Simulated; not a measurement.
# V3Te8Mo: what a guessed cell relaxes into, part 4 of 4

Where does this trial cell of V3Te8Mo go when cell and atoms are let free, and does the end survive a random kick?

DFT PBE, scalar-relativistic, plane waves, PAW. The steps go on from the part before.

## 6. Random kick, then relaxation

Atoms are moved at random (σ = 0.15 Å a coordinate) and the cell is strained at random (σ = 1.5 % a component).

input.yaml reads:

```yaml
crystal:
  lattice:
    - [3.6420186517, -0.0093292905, -0.010905336]
    - [-1.8290887284, 3.0759280957, 0.0047557237]
    - [-0.0911518992, -0.006726577, 30.0172855662]
  atoms:
    - { symbol: V, position: [0.0372958175, 0.033272788, 0.257720761], spin: -0.96 }
    - { symbol: V, position: [0.0383539129, -0.024499354, 0.500063108], spin: -0.96 }
    - { symbol: V, position: [0.0066231215, 0.0035169582, 0.7525223112], spin: 0.96 }
    - { symbol: Te, position: [0.6565104412, 0.4111267654, 0.1913594963] }
    - { symbol: Te, position: [0.6593588152, 0.3434601348, 0.4390596387] }
    - { symbol: Te, position: [0.7038287455, 0.3304362216, 0.6906877579] }
    - { symbol: Te, position: [0.6225669103, 0.3137949886, 0.9383833701] }
    - { symbol: Te, position: [0.2814296713, 0.6067980596, 0.0597780544] }
    - { symbol: Te, position: [0.3063726469, 0.5846142394, 0.3073256424] }
    - { symbol: Te, position: [0.3629026836, 0.7155409711, 0.5574775401] }
    - { symbol: Te, position: [0.2783472079, 0.6571540838, 0.8051675465] }
    - { symbol: Mo, position: [0.0464100264, 0.0247841434, 0.0004547735] }
basis:
  ecutwfc: 420
kpoints:
  mp_grid: { grid: [6, 6, 1] }
hamiltonian:
  xc: pbe
scf:
  occupations: { method: gaussian, width: 0.2 }
  lower_state_search: "off"
output:
  forces: true
  stress: true
  eigenvalues: true
  populations: true
magnetization:
  spin_polarized: true
relax:
  adjacent_minimum: "off"
  f_tol: 0.025
  max_steps: 60
  cell: { stress_tol: 0.25 }
```

The run is started by

```
> dft run input.yaml --threads 4 --pin off --max-ram 8192MiB --backend cpu --events-out ev --progress --plain --runs-dir out
```

The program printed:

```text
Warning: RAYON_NUM_THREADS=4 ignored (pool sized by the plan → 4); use --threads N
Engine: dft, x86_64-unknown-linux-gnu
Pseudopotentials: kind: paw
Pseudopotential: V, paw, valence charge 13, recommended cutoff 420 eV (normal), V.paw
Pseudopotential: Te, paw, valence charge 16, recommended cutoff 420 eV (normal), Te.paw
Pseudopotential: Mo, paw, valence charge 14, recommended cutoff 420 eV (normal), Mo.paw
Functional definition: PBE
  parameter kappa = 0.804
  parameter beta = 0.06672455060314922
  exchange = pbe_x(kappa = kappa, mu = beta*pi^2/3)
  correlation = pbe_c(beta = beta)
Crystal: 12 atoms, lattice volume = 335.756 Å³
Basis set: ecut = 420 eV, 6479 PW (Γ), exchange–correlation on 50×48×432 points (8 copies of the dense FFT grid, shifted against one another)
Bands: 111, of which v1, the nominal top of the filled ones, is band 91 counted from 1 (90 counted from 0)
Symmetry: 1 space group operations
Space group: P1 (ITA 1), of the structure as read, at distance tolerance 7.0e-5 Å
Magnetic group: BNS 1.1 (UNI 1), of the structure as read, at distance tolerance 7.0e-5 Å
k-points: 20 of 36 (time reversal used)
Non-local potential: V, projectors of the file, l = 0: 3, l = 1: 2, l = 2: 3, l = 3: 1
Non-local potential: Te, projectors of the file, l = 0: 2, l = 1: 2, l = 2: 2, l = 3: 2
Non-local potential: Mo, projectors of the file, l = 0: 3, l = 1: 2, l = 2: 2, l = 3: 1
PAW form: soft (Blöchl's): semilocal exchange-correlation on the pseudo side does not see the compensation charge
PAW one-centre angular grid: V, 590 points (default); XC on 64 Gauss nodes
PAW one-centre angular grid: Te, 590 points (default); XC on 64 Gauss nodes
PAW one-centre angular grid: Mo, 590 points (default); XC on 64 Gauss nodes
Starting moments: Σ|m| = 2.88 μB on 3 of 12 sites
Initial wavefunctions: pseudopotential atomic-orbital guess
Functional: x = pbe(κ = 0.804, μ = 0.2195149727645171), c = pbe(β = 0.06672455060314922)
SCF iter   1: F=—  HF=-69538.635517 eV  |F-HF|=—  |Δ(HF+E_count)|=         —  Δρ=4.40e-2 (↑4.30e-2 ↓4.40e-2)  dr2=1.90e2  dr2_m=9.65e-2  M=-0.906 μB ∫|m|=3.323 μB  β_m=0.30  ethr=3.10e-3  ⟨swp⟩=6.7  Hψ=16256  notcnv=0
preconditioner: auto → Kerker (q_TF=auto, 2.461 Å⁻¹)  [metal: Δε(μ)=0.006 eV  Ē_g=6.627 eV  σ=0.200 eV  W_gap=0.02  n_scr=100 (ndim 8)  ℏωp=16.8 eV  f_vac=0.083  D(μ)=12.11/eV (n_scr^D=114)]
spin=Collinear: Kerker preconditioning applied to the charge; magnetization (m = ρ↑ − ρ↓) channel mixes plain (no charge-response kernel on spin).
SCF iter   2: F=—  HF=-69536.515449 eV  |F-HF|=—  |Δ(HF+E_count)|=    2.12e0  Δρ=3.99e-2 (↑2.94e-2 ↓3.99e-2)  dr2=3.15e1  dr2_m=4.83e-1  M=-0.478 μB ∫|m|=2.263 μB  β_m=0.30  ethr=3.10e-3  ⟨swp⟩=3.1  Hψ=9803  notcnv=0  defer=332
SCF iter   3: F=—  HF=-69534.970559 eV  |F-HF|=—  |Δ(HF+E_count)|=    1.54e0  Δρ=1.33e-2 (↑1.26e-2 ↓1.33e-2)  dr2=1.02e1  dr2_m=6.86e-2  M=-0.758 μB ∫|m|=2.730 μB  β_m=0.30  ethr=3.10e-3  ⟨swp⟩=3.2  Hψ=10081  notcnv=0  defer=324
SCF iter   4: F=—  HF=-69534.659494 eV  |F-HF|=—  |Δ(HF+E_count)|=   3.11e-1  Δρ=1.55e-2 (↑1.38e-2 ↓1.55e-2)  dr2=2.14e1  dr2_m=2.89e-2  M=-0.655 μB ∫|m|=2.816 μB  β_m=0.30  ethr=3.10e-3  ⟨swp⟩=2.2  Hψ=5252  notcnv=0  defer=325
SCF iter   5: F=—  HF=-69534.145259 eV  |F-HF|=—  |Δ(HF+E_count)|=   5.14e-1  Δρ=1.27e-2 (↑8.20e-3 ↓1.27e-2)  dr2=5.98e0  dr2_m=2.92e-2  M=-0.877 μB ∫|m|=2.964 μB  β_m=0.30  ethr=3.10e-3  ⟨swp⟩=2.4  Hψ=6164  notcnv=0  defer=296
SCF iter   6: F=—  HF=-69534.163743 eV  |F-HF|=—  |Δ(HF+E_count)|=   1.85e-2  Δρ=1.35e-2 (↑1.03e-2 ↓1.35e-2)  dr2=6.64e0  dr2_m=2.60e-2  M=-0.730 μB ∫|m|=2.763 μB  β_m=0.30  ethr=3.10e-3  ⟨swp⟩=2.9  Hψ=5516  notcnv=0  defer=271
SCF iter   7: F=—  HF=-69534.009291 eV  |F-HF|=—  |Δ(HF+E_count)|=   1.54e-1  Δρ=7.28e-3 (↑4.67e-3 ↓7.28e-3)  dr2=1.21e0  dr2_m=1.54e-2  M=-0.891 μB ∫|m|=3.032 μB  β_m=1.00  ethr=3.10e-3  ⟨swp⟩=2.3  Hψ=5679  notcnv=0  defer=259
SCF iter   8: F=—  HF=-69533.986462 eV  |F-HF|=—  |Δ(HF+E_count)|=   2.28e-2  Δρ=6.60e-3 (↑3.06e-3 ↓6.60e-3)  dr2=1.32e0  dr2_m=1.48e-2  M=-1.071 μB ∫|m|=3.236 μB  β_m=0.30  ethr=6.67e-4  ⟨swp⟩=2.0  Hψ=4927  notcnv=0  defer=256
SCF iter   9: F=—  HF=-69533.967776 eV  |F-HF|=—  |Δ(HF+E_count)|=   1.87e-2  Δρ=1.74e-3 (↑1.74e-3 ↓1.70e-3)  dr2=6.77e-2  dr2_m=4.46e-3  M=-1.042 μB ∫|m|=3.239 μB  β_m=1.00  ethr=6.67e-4  ⟨swp⟩=2.0  Hψ=4875  notcnv=0  defer=257
SCF iter  10: F=—  HF=-69533.971805 eV  |F-HF|=—  |Δ(HF+E_count)|=   4.03e-3  Δρ=1.53e-3 (↑1.53e-3 ↓1.16e-3)  dr2=4.46e-2  dr2_m=2.87e-3  M=-1.109 μB ∫|m|=3.364 μB  β_m=1.00  ethr=3.74e-5  ⟨swp⟩=1.6  Hψ=4928  notcnv=0  defer=256
SCF iter  11: F=—  HF=-69533.977545 eV  |F-HF|=—  |Δ(HF+E_count)|=   5.74e-3  Δρ=1.90e-3 (↑6.34e-4 ↓1.90e-3)  dr2=3.48e-2  dr2_m=4.13e-3  M=-1.186 μB ∫|m|=3.475 μB  β_m=1.00  ethr=2.46e-5  ⟨swp⟩=1.8  Hψ=4450  notcnv=0  defer=253
SCF iter  12: F=—  HF=-69533.980172 eV  |F-HF|=—  |Δ(HF+E_count)|=   2.63e-3  Δρ=7.69e-4 (↑6.40e-4 ↓7.69e-4)  dr2=3.24e-3  dr2_m=1.20e-3  M=-1.227 μB ∫|m|=3.547 μB  β_m=1.00  ethr=1.92e-5  ⟨swp⟩=1.4  Hψ=4579  notcnv=0  defer=253
SCF iter  13: F=—  HF=-69533.983257 eV  |F-HF|=—  |Δ(HF+E_count)|=   3.08e-3  Δρ=5.64e-4 (↑5.64e-4 ↓4.94e-4)  dr2=2.74e-3  dr2_m=7.21e-4  M=-1.258 μB ∫|m|=3.606 μB  β_m=1.00  ethr=1.79e-6  ⟨swp⟩=2.0  Hψ=7813  notcnv=0  defer=253
SCF iter  14: F=—  HF=-69533.985623 eV  |F-HF|=—  |Δ(HF+E_count)|=   2.37e-3  Δρ=5.79e-4 (↑4.88e-4 ↓5.79e-4)  dr2=2.13e-3  dr2_m=7.97e-4  M=-1.293 μB ∫|m|=3.659 μB  β_m=0.30  ethr=1.51e-6  ⟨swp⟩=2.0  Hψ=5027  notcnv=0  defer=251
Mixer restart at iter 14: flushing history
spin-set hold released at iteration 14 (site moments contracting): the magnetisation degrees of freedom join the quasi-Newton model from the next iteration; the mixer history was flushed
SCF iter  15: F=—  HF=-69533.987768 eV  |F-HF|=—  |Δ(HF+E_count)|=   2.15e-3  Δρ=6.27e-4 (↑6.27e-4 ↓5.97e-4)  dr2=5.55e-4  dr2_m=1.10e-3  M=-1.307 μB ∫|m|=3.688 μB  β_m=0.65  ethr=1.17e-6  ⟨swp⟩=1.9  Hψ=4514  notcnv=0  defer=251
SCF iter  16: F=—  HF=-69533.990708 eV  |F-HF|=—  |Δ(HF+E_count)|=   2.94e-3  Δρ=1.35e-3 (↑7.24e-4 ↓1.35e-3)  dr2=3.04e-2  dr2_m=2.56e-3  M=-1.357 μB ∫|m|=3.751 μB  β_m=0.41  ethr=3.06e-7  ⟨swp⟩=2.0  Hψ=7977  notcnv=0  defer=251  recentre
SCF iter  17: F=—  HF=-69533.990884 eV  |F-HF|=—  |Δ(HF+E_count)|=   1.77e-4  Δρ=7.15e-4 (↑7.15e-4 ↓5.75e-4)  dr2=5.40e-3  dr2_m=1.03e-3  M=-1.357 μB ∫|m|=3.764 μB  β_m=0.62  ethr=3.06e-7  ⟨swp⟩=2.0  Hψ=7754  notcnv=0  defer=251
SCF iter  18: F=—  HF=-69533.993933 eV  |F-HF|=—  |Δ(HF+E_count)|=   3.05e-3  Δρ=1.61e-3 (↑5.24e-4 ↓1.61e-3)  dr2=4.66e-2  dr2_m=1.77e-3  M=-1.437 μB ∫|m|=3.905 μB  β_m=0.30  ethr=3.06e-7  ⟨swp⟩=2.6  Hψ=8213  notcnv=0  defer=251  recentre
SCF iter  19: F=—  HF=-69533.992661 eV  |F-HF|=—  |Δ(HF+E_count)|=   1.27e-3  Δρ=6.43e-4 (↑2.85e-4 ↓6.43e-4)  dr2=1.00e-2  dr2_m=3.30e-4  M=-1.417 μB ∫|m|=3.875 μB  β_m=0.39  ethr=3.06e-7  ⟨swp⟩=2.2  Hψ=7969  notcnv=0  defer=251
SCF iter  20: F=—  HF=-69533.993535 eV  |F-HF|=—  |Δ(HF+E_count)|=   8.74e-4  Δρ=2.13e-4 (↑2.13e-4 ↓1.71e-4)  dr2=4.73e-3  dr2_m=3.42e-5  M=-1.482 μB ∫|m|=4.001 μB  β_m=0.39  ethr=3.06e-7  ⟨swp⟩=2.3  Hψ=8031  notcnv=0  defer=251
SCF iter  21: F=—  HF=-69533.993540 eV  |F-HF|=—  |Δ(HF+E_count)|=   5.16e-6  Δρ=2.26e-4 (↑1.43e-4 ↓2.26e-4)  dr2=3.50e-3  dr2_m=4.54e-5  M=-1.470 μB ∫|m|=3.981 μB  β_m=0.35  ethr=3.06e-7  ⟨swp⟩=1.7  Hψ=4657  notcnv=0  defer=251
SCF iter  22: F=—  HF=-69533.993556 eV  |F-HF|=—  |Δ(HF+E_count)|=   1.51e-5  Δρ=9.99e-5 (↑6.23e-5 ↓9.99e-5)  dr2=1.25e-4  dr2_m=1.75e-5  M=-1.477 μB ∫|m|=4.018 μB  β_m=0.67  ethr=3.06e-7  ⟨swp⟩=2.0  Hψ=5288  notcnv=0  defer=251
SCF iter  23: F=—  HF=-69533.993569 eV  |F-HF|=—  |Δ(HF+E_count)|=   1.39e-5  Δρ=1.42e-4 (↑4.44e-5 ↓1.42e-4)  dr2=5.45e-4  dr2_m=1.26e-5  M=-1.474 μB ∫|m|=4.016 μB  β_m=0.73  ethr=6.90e-8  ⟨swp⟩=1.9  Hψ=4716  notcnv=0  defer=251  recentre
SCF iter  24: F=—  HF=-69533.993567 eV  |F-HF|=—  |Δ(HF+E_count)|=   2.15e-6  Δρ=7.08e-5 (↑1.60e-5 ↓7.08e-5)  dr2=1.17e-4  dr2_m=3.16e-6  M=-1.474 μB ∫|m|=4.017 μB  β_m=0.76  ethr=6.90e-8  ⟨swp⟩=1.7  Hψ=4601  notcnv=0  defer=251
SCF iter  25: F=—  HF=-69533.993565 eV  |F-HF|=—  |Δ(HF+E_count)|=   1.92e-6  Δρ=3.75e-5 (↑2.34e-5 ↓3.75e-5)  dr2=7.80e-5  dr2_m=4.51e-7  M=-1.473 μB ∫|m|=4.019 μB  β_m=0.62  ethr=6.46e-8  ⟨swp⟩=1.6  Hψ=4307  notcnv=0  defer=250
SCF iter  26: F=—  HF=-69533.993712 eV  |F-HF|=—  |Δ(HF+E_count)|=   1.47e-4  Δρ=1.13e-5 (↑6.96e-6 ↓1.13e-5)  dr2=8.00e-6  dr2_m=3.96e-8  M=-1.475 μB ∫|m|=4.021 μB  β_m=0.58  ethr=4.31e-8  ⟨swp⟩=1.0  Hψ=4341  notcnv=0  defer=251
SCF iter  27: F=—  HF=-69533.993712 eV  |F-HF|=—  |Δ(HF+E_count)|=   4.53e-8  Δρ=9.18e-6 (↑7.12e-6 ↓9.18e-6)  dr2=5.63e-6  dr2_m=8.07e-9  M=-1.475 μB ∫|m|=4.021 μB  β_m=0.45  ethr=4.42e-9  ⟨swp⟩=1.3  Hψ=4191  notcnv=0  defer=251
SCF iter  28: F=—  HF=-69533.993712 eV  |F-HF|=—  |Δ(HF+E_count)|=   6.32e-8  Δρ=4.14e-6 (↑3.59e-6 ↓4.14e-6)  dr2=7.66e-7  dr2_m=2.46e-8  M=-1.475 μB ∫|m|=4.021 μB  β_m=0.65  ethr=3.11e-9  ⟨swp⟩=1.2  Hψ=4204  notcnv=0  defer=251
SCF iter  29: F=—  HF=-69533.993712 eV  |F-HF|=—  |Δ(HF+E_count)|=   4.01e-8  Δρ=4.64e-6 (↑4.00e-6 ↓4.64e-6)  dr2=1.35e-6  dr2_m=9.22e-9  M=-1.475 μB ∫|m|=4.022 μB  β_m=0.64  ethr=4.23e-10  ⟨swp⟩=1.6  Hψ=4326  notcnv=0  defer=251
SCF iter  30: F=—  HF=-69533.993712 eV  |F-HF|=—  |Δ(HF+E_count)|=  5.38e-10  Δρ=2.34e-6 (↑1.55e-6 ↓2.34e-6)  dr2=2.20e-7  dr2_m=5.28e-9  M=-1.474 μB ∫|m|=4.022 μB  β_m=0.62  ethr=4.23e-10  ⟨swp⟩=1.8  Hψ=4384  notcnv=0  defer=251
SCF iter  31: F=—  HF=-69533.993712 eV  |F-HF|=—  |Δ(HF+E_count)|=   3.70e-9  Δρ=1.89e-6 (↑1.32e-6 ↓1.89e-6)  dr2=1.00e-7  dr2_m=2.66e-9  M=-1.474 μB ∫|m|=4.022 μB  β_m=0.55  ethr=1.21e-10  ⟨swp⟩=2.0  Hψ=4770  notcnv=0  defer=251
SCF iter  32: F=—  HF=-69533.993712 eV  |F-HF|=—  |Δ(HF+E_count)|=  3.06e-10  Δρ=1.74e-6 (↑1.14e-6 ↓1.74e-6)  dr2=1.18e-7  dr2_m=1.62e-9  M=-1.474 μB ∫|m|=4.022 μB  β_m=0.51  ethr=5.52e-11  ⟨swp⟩=12.0  Hψ=16258  notcnv=0
SCF iter  33: F=-69533.993712 eV  HF=-69533.993712 eV  |F-HF|=7.80e-8  |Δ(HF+E_count)|=   1.89e-9  Δρ=1.35e-6 (↑5.68e-7 ↓1.35e-6)  dr2=7.98e-8  dr2_m=5.67e-10  M=-1.474 μB ∫|m|=4.022 μB  ethr=5.52e-11  ⟨swp⟩=2.0  Hψ=11206  notcnv=0
SCF 1 converged in 33 iterations: F = -69533.993712 eV  dr2 = 7.98e-8
relax step   1: F+E_penalty+E_count = -69533.99371218 eV  Δ(F+E_penalty+E_count) = +0.000e0 eV  max|allowed force component| = 4.602e0 eV/Å  Δτ_max = 0.0000 Å  P = +2.591 GPa  Ω = 335.756 Å³  (33 SCF iters, dr2 threshold 1.00e-7 eV, accepted)
[... 29 lines left out ...]
relax step   2: F+E_penalty+E_count = -69535.77705595 eV  Δ(F+E_penalty+E_count) = -1.783e0 eV  max|allowed force component| = 7.709e-1 eV/Å  Δτ_max = 0.1998 Å  P = -0.876 GPa  Ω = 336.567 Å³  energy of the carried Pulay correction = -1.538e-4 eV  (20 SCF iters, dr2 threshold 1.20e-6 eV, accepted)
[... 45 lines left out ...]
relax step   4: F+E_penalty+E_count = -69536.03219197 eV  Δ(F+E_penalty+E_count) = -2.831e-3 eV  max|allowed force component| = 3.339e-2 eV/Å  Δτ_max = 0.0174 Å  P = -0.063 GPa  Ω = 332.151 Å³  energy of the carried Pulay correction = +6.882e-4 eV  (12 SCF iters, dr2 threshold 1.20e-6 eV, accepted)
[... 34 lines left out ...]
relax step   6: F+E_penalty+E_count = -69536.03183845 eV  Δ(F+E_penalty+E_count) = +5.969e-4 eV  max|allowed force component| = 2.064e-3 eV/Å  Δτ_max = 0.0000 Å  P = -0.001 GPa  Ω = 332.615 Å³  stress off target by 1.61e-2 GPa  SCF on the basis re-selected at this cell (its energy is not comparable with the rows above)  (10 SCF iters)
[... 1 line left out ...]
SCF converged after 10 iterations
Magnetization: -0.5786 μB (90.2107 up, 90.7893 down)
Absolute magnetization: 2.5361 μB (∫|ρ↑−ρ↓|, with the PAW one-centre terms)
Spin contamination: 0.6319 ħ² per cell (⟨S²⟩ above its minimum at these occupations)
Per-site moments (μB) at R_I (Å): [(-0.6214136589183288, 1.1129269920424192), (-0.6223291499700704, 1.1128945434805144), (0.6234464337268438, 1.1127301869074726), (0.03990680955177564, 1.1129269920424192), (0.040002359448905726, 1.1133536202519316), (-0.03976493419568623, 1.1127301869074726), (0.000606965476533195, 1.1380489197114536), (-0.0005791717966225932, 1.1380284349449379), (0.03893147702468875, 1.1129581682330953), (0.040408462854453764, 1.1128945434805144), (-0.04040406441155556, 1.113192542368747), (0.00013993428081216476, 1.1380284349449379)]
Free energy (F): -69536.031838 eV
Harris-Foulkes:  -69536.031838 eV  (|F-HF|=9.31e-10)
Internal energy: -69535.911140 eV  (E = F + TS)
E sigma→0 (E₀):  -69535.971489 eV
Entropy (-TS):   -0.120699 eV (-10.058 meV/atom)
Fermi energy:    10.072917 eV
--- Per-component energies (eV) ---
  E_band       = -2857.037789
  E_kinetic    = 2891.517594
  E_local      = -18539.777420  (includes V_loc(G=0)·N_el)
  E_nonlocal   = -2470.276046
  E_hartree    = 10299.965667
  E_xc         = -1567.369003
  E_vxc        = -1555.874230  (∫ρ·V_xc dr)
  E_paw        = -43842.144292  (= ΣΔE_a)
  E_vpaw       = -3782.558634  (= ΣTr[D̂ρ^β])
  E_aug_tail   = -0.000643  (compensation charges beyond the density's cutoff)
  E_ewald      = -16307.826997
  E_smearing   = -0.120699  (= −TS)
  E_closure    = -0.000000  (closes the sum)
  Σ components = -69536.031838   (vs F -69536.031838, Δ=0.00e0)
--- Forces (eV/Å), atoms counted from 1 ---
  atom   1  V     -0.00006318     0.00033567     0.00047991
  atom   2  V     -0.00050446    -0.00004072    -0.00057201
  atom   3  V      0.00025068    -0.00000253     0.00130183
  atom   4  Te     0.00073751    -0.00060399     0.00096973
  atom   5  Te    -0.00028794    -0.00035683     0.00107524
  atom   6  Te     0.00046828    -0.00026149    -0.00055744
  atom   7  Te     0.00038816    -0.00007269     0.00015594
  atom   8  Te     0.00001761     0.00077954     0.00040898
  atom   9  Te     0.00006686    -0.00045655    -0.00095485
  atom  10  Te    -0.00096139    -0.00002049    -0.00003856
  atom  11  Te    -0.00022107     0.00010022    -0.00206410
  atom  12  Mo     0.00010892     0.00059987    -0.00020530
  max |Σ_I F_I| component: 6.46e-7 eV/Å
--- Stress (GPa, compression-positive) ---
       -0.002295       0.003481       0.001247
        0.003481      -0.007143      -0.012763
        0.001247      -0.012763       0.005157
  P = ⅓ Tr σ = -0.0014 GPa (-0.014 kbar)
--- Band table (eV; the first three rows and the last of 40) ---
[... 4 lines left out ...]
--- Relaxed structure (5 steps of the walk, 5 accepted, 1 SCFs on fresh bases) ---
  F+E_penalty+E_count = -69536.03183845 eV   max|allowed force component| = 2.064e-3 eV/Å   (the final SCF, on the basis selected at the relaxed cell)
  cell:  # Å, volume = 332.6154 Å³
    - [3.5721327783753116, -0.0002502553411087523, -0.002813970802135801]
    - [-1.786239516859852, 3.093302358879643, 0.014213047576565694]
    - [-0.022134901008096217, 0.12516483189045383, 30.10355181373694]
  atoms:
    - { symbol: V, position: [0.0021506993577951735, 0.010049331802554812, 0.2519972406320536] }
    - { symbol: V, position: [0.01285909932726267, 0.007641047112865784, 0.5003764523444763] }
    - { symbol: V, position: [-0.0020643165947760254, -0.003212626276886267, 0.747861007001213] }
    - { symbol: Te, position: [0.6703272648834853, 0.3479520646405258, 0.1941950009645957] }
    - { symbol: Te, position: [0.6810892922842575, 0.34559158620691877, 0.442527320521546] }
    - { symbol: Te, position: [0.6662181837120568, 0.3347518952017497, 0.6900950516381469] }
    - { symbol: Te, position: [0.6554022844618964, 0.32371965105769407, 0.9388830582790664] }
    - { symbol: Te, position: [0.3187138042742023, 0.647308705548468, 0.060645545934235115] }
    - { symbol: Te, position: [0.3339649090844405, 0.6721707108412089, 0.30980225813110746] }
    - { symbol: Te, position: [0.34462090667248924, 0.6696997456800524, 0.5581670957255215] }
    - { symbol: Te, position: [0.32966545962817184, 0.6588288729090902, 0.8056850739648326] }
    - { symbol: Mo, position: [-0.012947586891282174, -0.014500984824242462, -0.0002351050367939086] }
--- Löwdin populations: 12 sites ---
  site symbol       q [e]    m [muB]
     0      V     12.5551    -0.7355
     1      V     12.5546    -0.7365
     2      V     12.5552     0.7375
     3     Te     16.1196     0.0811
     4     Te     16.1051     0.0819
     5     Te     16.1042    -0.0806
     6     Te     15.8966     0.0008
     7     Te     15.8967    -0.0007
     8     Te     16.1042     0.0796
     9     Te     16.1047     0.0819
    10     Te     16.1199    -0.0820
    11     Mo     13.9926     0.0002
  spilling = 0.004925 (of n_electrons = 181.000000)
```

It took 8.4 min on 4 threads of Intel Xeon at 2.70GHz, shared host; peak memory 1.8 GiB.

Relaxation path:

```
step  energy from step 1 (eV/cell)  largest force component (eV/Å)  pressure (GPa)  volume (Å³)
   1                        0.0000                          4.6022            2.59       335.76
   2                       -1.7833                          0.7709           -0.88       336.57
   3                       -2.0356                          0.1598            0.15       330.39
   4                       -2.0385                          0.0334           -0.06       332.15
   5                       -2.0387                          0.0021            0.00       332.62
   6                       -2.0381                          0.0021            0.00       332.62
```

Step 1 is the start. Step 6 repeats the geometry before it on a plane-wave basis chosen anew for that cell, so its energy need not be comparable with the rows above.

|  | before | after | change |
| --- | --- | --- | --- |
| a (Å) | 3.642 | 3.572 | -1.9 % |
| b (Å) | 3.579 | 3.572 | -0.2 % |
| c (Å) | 30.017 | 30.104 | +0.3 % |
| α (°) | 89.85 | 89.54 | -0.3 % |
| β (°) | 90.35 | 90.09 | -0.3 % |
| γ (°) | 120.88 | 120.01 | -0.7 % |
| volume (Å³/atom) | 27.98 | 27.72 | -0.9 % |
| shortest distance (Å) | 2.255 | 2.698 | +19.6 % |
| space group (0.01 Å) | P1 | P1 | same |

By site:

| atom | moment in the atom's sphere (μB) | Löwdin electrons |
| --- | --- | --- |
| V1 | -0.62 | 12.55 |
| V2 | -0.62 | 12.55 |
| V3 | 0.62 | 12.56 |
| Te4 | 0.04 | 16.12 |
| Te5 | 0.04 | 16.11 |
| Te6 | -0.04 | 16.10 |
| Te7 | 0.00 | 15.90 |
| Te8 | 0.00 | 15.90 |
| Te9 | 0.04 | 16.10 |
| Te10 | 0.04 | 16.10 |
| Te11 | -0.04 | 16.12 |
| Mo12 | 0.00 | 13.99 |

The Löwdin counts miss 0.89 of the 181 electrons, which the atomic orbitals do not span, so they are no charges.

Change from the reference: -0.1 meV/atom, -0.2 % in volume. At a tolerance of 0.1 Å, which suits this loose relaxation, its space group is P1.

## 7. Summary of results

The summary covers parts 1 to 4. Changes of volume or cell count from the first structure of part 1.

| quantity | value |
| --- | --- |
| symmetry at the end (tolerance 0.05 Å) | space group P-3m1 (No. 164) |
| conventional cell | a = 3.584 Å, b = 3.584 Å, c = 29.958 Å, α = 90.00°, β = 90.00°, γ = 120.00° |
| volume | 27.77 Å³/atom |
| energy over the elements | -0.25 eV/atom |
| gap on the mesh | none (metal) |
| total moment | -0.86 μB/cell |

In words: The space group P-3m1 (No. 164) is kept (read at 0.05 Å; 0.001 Å gives P3m1 (No. 156)), and the volume per atom shrinks by 0.8 % from the first guess. It lies below the elements, which doesn't yet make it stable: competing phases were not computed in this session. The kick test gives no clear verdict at this accuracy. Spin-orbit coupling is left out for Te. Where a structure here is layered, its layers are held mostly by dispersion, which this level lacks, so their spacing and the stiffness across them are unreliable there. Other magnetic orders were not searched.
